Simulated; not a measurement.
# C2H7BClNSi: a few steps of dynamics

What does C2H7BClNSi do in its first 15 fs with a Langevin thermostat, with the temperature set to 1500 K?

Program: an electronic-structure code, Gaussian basis. Level of theory: revPBE/def2-SVP with D4 dispersion. These are calculated values, not measurements.

## 1. Structure used throughout

The geometry comes from an earlier relaxation with PBE0-D4 in a triple-zeta def2 set; it is a stationary point, not always the lowest conformer.

SMILES `BN(C=C)[SiH2]Cl`, 13 atoms, charge 0, spin multiplicity 1.

Atoms are counted from 1 here; the program's logs count them from 0.

Bond lengths: B1–N2 1.411 Å, B1–H7 1.196 Å, B1–H8 1.194 Å, N2–C3 1.409 Å, N2–Si5 1.751 Å, C3–C4 1.327 Å, C3–H9 1.085 Å, C4–H10 1.081 Å, C4–H11 1.084 Å, Si5–Cl6 2.052 Å, Si5–H12 1.472 Å, Si5–H13 1.478 Å. Angles: N2–B1–H7 118.8°, N2–B1–H8 119.2°, H7–B1–H8 121.9°, B1–N2–C3 120.1°, B1–N2–Si5 119.4°, C3–N2–Si5 120.5°, N2–C3–C4 126.4°, N2–C3–H9 113.1°, C4–C3–H9 120.6°, C3–C4–H10 119.5°, C3–C4–H11 123.4°, H10–C4–H11 117.1°, N2–Si5–Cl6 111.1°, N2–Si5–H12 107.9°, N2–Si5–H13 109.5°, Cl6–Si5–H12 108.2°, Cl6–Si5–H13 107.2°, H12–Si5–H13 112.9°.

## 2. The run

in.yaml reads:

```yaml
crystal:
  periodic: [false, false, false]
  atoms:
    - {symbol: B, position_ang: [-1.302392, 0.816668, -1.192519]}
    - {symbol: N, position_ang: [-0.386359, 0.222328, -0.299564]}
    - {symbol: C, position_ang: [-0.157277, -1.166754, -0.344477]}
    - {symbol: C, position_ang: [0.752123, -1.837647, 0.351590]}
    - {symbol: Si, position_ang: [0.431268, 1.220407, 0.883690]}
    - {symbol: Cl, position_ang: [2.426745, 1.406558, 0.441857]}
    - {symbol: H, position_ang: [-1.885136, 0.119401, -1.970375]}
    - {symbol: H, position_ang: [-1.477323, 1.996908, -1.148556]}
    - {symbol: H, position_ang: [-0.816017, -1.684229, -1.034735]}
    - {symbol: H, position_ang: [0.825596, -2.910375, 0.236686]}
    - {symbol: H, position_ang: [1.449971, -1.365666, 1.033122]}
    - {symbol: H, position_ang: [-0.176479, 2.560950, 0.842209]}
    - {symbol: H, position_ang: [0.335579, 0.586951, 2.215771]}
basis:
  gaussian: {orbitals: def2-SVP}
hamiltonian: {xc: {name: revPBE}, dispersion: d4}
md: {timestep: 0.5 fs, n_steps: 30, ensemble: nvt_langevin, temperature: 1500, initial_velocities: maxwell_boltzmann, friction: 0.01, seed: 30}
```

Run with:

```console
dft run in.yaml --threads 4 --pin off --events-out ev --progress --plain --max-ram 11315MiB
```

The log of the run, shortened:

```text
Functional definition: revPBE
  name "revPBE"
  cite "Zhang & Yang, Phys. Rev. Lett. 80, 890 (1998) doi:10.1103/PhysRevLett.80.890"
  cite "Perdew, Burke & Ernzerhof, Phys. Rev. Lett. 77, 3865 (1996) doi:10.1103/PhysRevLett.77.3865"
[...]
1439 factors; their error is unknown
[...]
mean field -24741.43137825 eV, -909.2308328060 hartree, gradient 1.9e-5 eV, S^2 0.000000; 0 other end points of the search recorded, 0 dependent functions left out
[...]
reference -24741.43142661 eV, -909.2308345832 hartree; 31, 31 occupied and 96, 96 virtual orbitals, 1439 factors
md step     0: t =     0.00 fs  T =  1384.6 K  F+E_penalty+E_count = -24742.48949914 eV  E_kin = 2.326680 eV  (29 SCF iters)
[...]
md step     7: t =     3.50 fs  T =   900.3 K  F+E_penalty+E_count = -24741.59589840 eV  E_kin = 1.512815 eV  (31 SCF iters, 3 dispersion substeps)
[...]
md step    14: t =     7.00 fs  T =   860.6 K  F+E_penalty+E_count = -24741.56815373 eV  E_kin = 1.446186 eV  (31 SCF iters, 3 dispersion substeps)
[...]
md step    21: t =    10.50 fs  T =   831.5 K  F+E_penalty+E_count = -24741.56297833 eV  E_kin = 1.397198 eV  (32 SCF iters, 3 dispersion substeps)
[...]
md step    28: t =    14.00 fs  T =   887.4 K  F+E_penalty+E_count = -24741.74065875 eV  E_kin = 1.491120 eV  (32 SCF iters, 3 dispersion substeps)
[...]
md step    29: t =    14.50 fs  T =   850.6 K  F+E_penalty+E_count = -24741.73307523 eV  E_kin = 1.429392 eV  (32 SCF iters, 3 dispersion substeps)
[...]
md step    30: t =    15.00 fs  T =   873.7 K  F+E_penalty+E_count = -24741.72448450 eV  E_kin = 1.468076 eV  (30 SCF iters, 3 dispersion substeps)
Total energy: -24741.72453294 eV, -909.2416060425 hartree
Atom 0 at    -1.102307     0.938306    -1.240587 Å, force     2.299616     0.854309     1.502647 eV/Å
Atom 1 at    -0.367173     0.185263    -0.255664 Å, force    -0.354877    -0.485887    -0.808838 eV/Å
Atom 2 at    -0.085591    -1.237342    -0.396696 Å, force     1.176275     0.827276     1.953069 eV/Å
Atom 3 at     0.779196    -1.856725     0.502352 Å, force    -0.481055    -0.907041    -1.251489 eV/Å
Atom 4 at     0.419549     1.173805     0.992202 Å, force    -0.214759     0.391118    -1.357954 eV/Å
Atom 5 at     2.328477     1.372991     0.313853 Å, force     1.105619     0.148903     0.022384 eV/Å
Atom 6 at    -1.830494     0.374377    -1.875956 Å, force    -1.758489    -1.227453    -1.841030 eV/Å
Atom 7 at    -0.755466     2.106077    -1.405630 Å, force    -0.570072    -0.072843     0.261002 eV/Å
Atom 8 at    -0.478563    -1.714562    -1.322250 Å, force    -0.053656     0.104840     0.498561 eV/Å
Atom 9 at     1.002147    -2.988698     0.290813 Å, force    -0.160871     1.946868     0.624023 eV/Å
Atom 10 at     1.297251    -1.298231     1.365257 Å, force    -0.717134    -0.982046    -1.139985 eV/Å
Atom 11 at    -0.129526     2.534917     1.143373 Å, force    -0.328055     0.216759    -0.130846 eV/Å
Atom 12 at     0.288760     0.460580     2.201460 Å, force     0.057460    -0.814803     1.668456 eV/Å
Dipole moment:    -0.104718    -0.140287     0.169336 e Å
```

Run time: 31 s. Hardware: 4 threads of Intel Xeon Platinum 8488C, shared host.

## 3. The trajectory

Every 2 steps, with energies from the start:

| time (fs) | T (K) | potential (meV) | Si5–H13 (Å) |
| --- | --- | --- | --- |
| 0.0 | 1385 | 0.0 | 1.478 |
| 1.0 | 1321 | 141.9 | 1.527 |
| 2.0 | 1188 | 506.5 | 1.580 |
| 3.0 | 961 | 818.1 | 1.624 |
| 4.0 | 884 | 918.5 | 1.655 |
| 5.0 | 820 | 890.9 | 1.671 |
| 6.0 | 865 | 856.5 | 1.669 |
| 7.0 | 861 | 921.3 | 1.649 |
| 8.0 | 735 | 1048.6 | 1.614 |
| 9.0 | 735 | 1103.5 | 1.566 |
| 10.0 | 816 | 995.0 | 1.506 |
| 11.0 | 854 | 865.0 | 1.446 |
| 12.0 | 796 | 790.3 | 1.400 |
| 13.0 | 829 | 756.8 | 1.377 |
| 14.0 | 887 | 748.8 | 1.382 |
| 15.0 | 874 | 765.0 | 1.410 |

Positions (Å) and forces (eV/Å) at 15.0 fs:

```xyz
13

B    -1.102    0.938   -1.241    2.300    0.854    1.503
N    -0.367    0.185   -0.256   -0.355   -0.486   -0.809
C    -0.086   -1.237   -0.397    1.176    0.827    1.953
C     0.779   -1.857    0.502   -0.481   -0.907   -1.251
Si    0.420    1.174    0.992   -0.215    0.391   -1.358
Cl    2.328    1.373    0.314    1.106    0.149    0.022
H    -1.830    0.374   -1.876   -1.758   -1.227   -1.841
H    -0.755    2.106   -1.406   -0.570   -0.073    0.261
H    -0.479   -1.715   -1.322   -0.054    0.105    0.499
H     1.002   -2.989    0.291   -0.161    1.947    0.624
H     1.297   -1.298    1.365   -0.717   -0.982   -1.140
H    -0.130    2.535    1.143   -0.328    0.217   -0.131
H     0.289    0.461    2.201    0.057   -0.815    1.668
```

## 4. Outcome

| quantity | value |
| --- | --- |
| length | 30 steps of 0.5 fs |
| temperature, first and last frame | 1385, 874 K |
| temperature, second half | mean 817 K, from 713 to 903 K |
| swing of the potential | 1103 meV |
| range of Si5–H13 | 1.377 to 1.673 Å |

From 1385 K at the start the temperature swings between 713 and 1385 K: with 13 atoms it has no steady value yet; energy flows between kinetic and potential parts, and any thermostat adds or takes heat. Si5–H13 swings most, by 0.30 Å; no bond breaks. A run of 15 fs gives no averages.
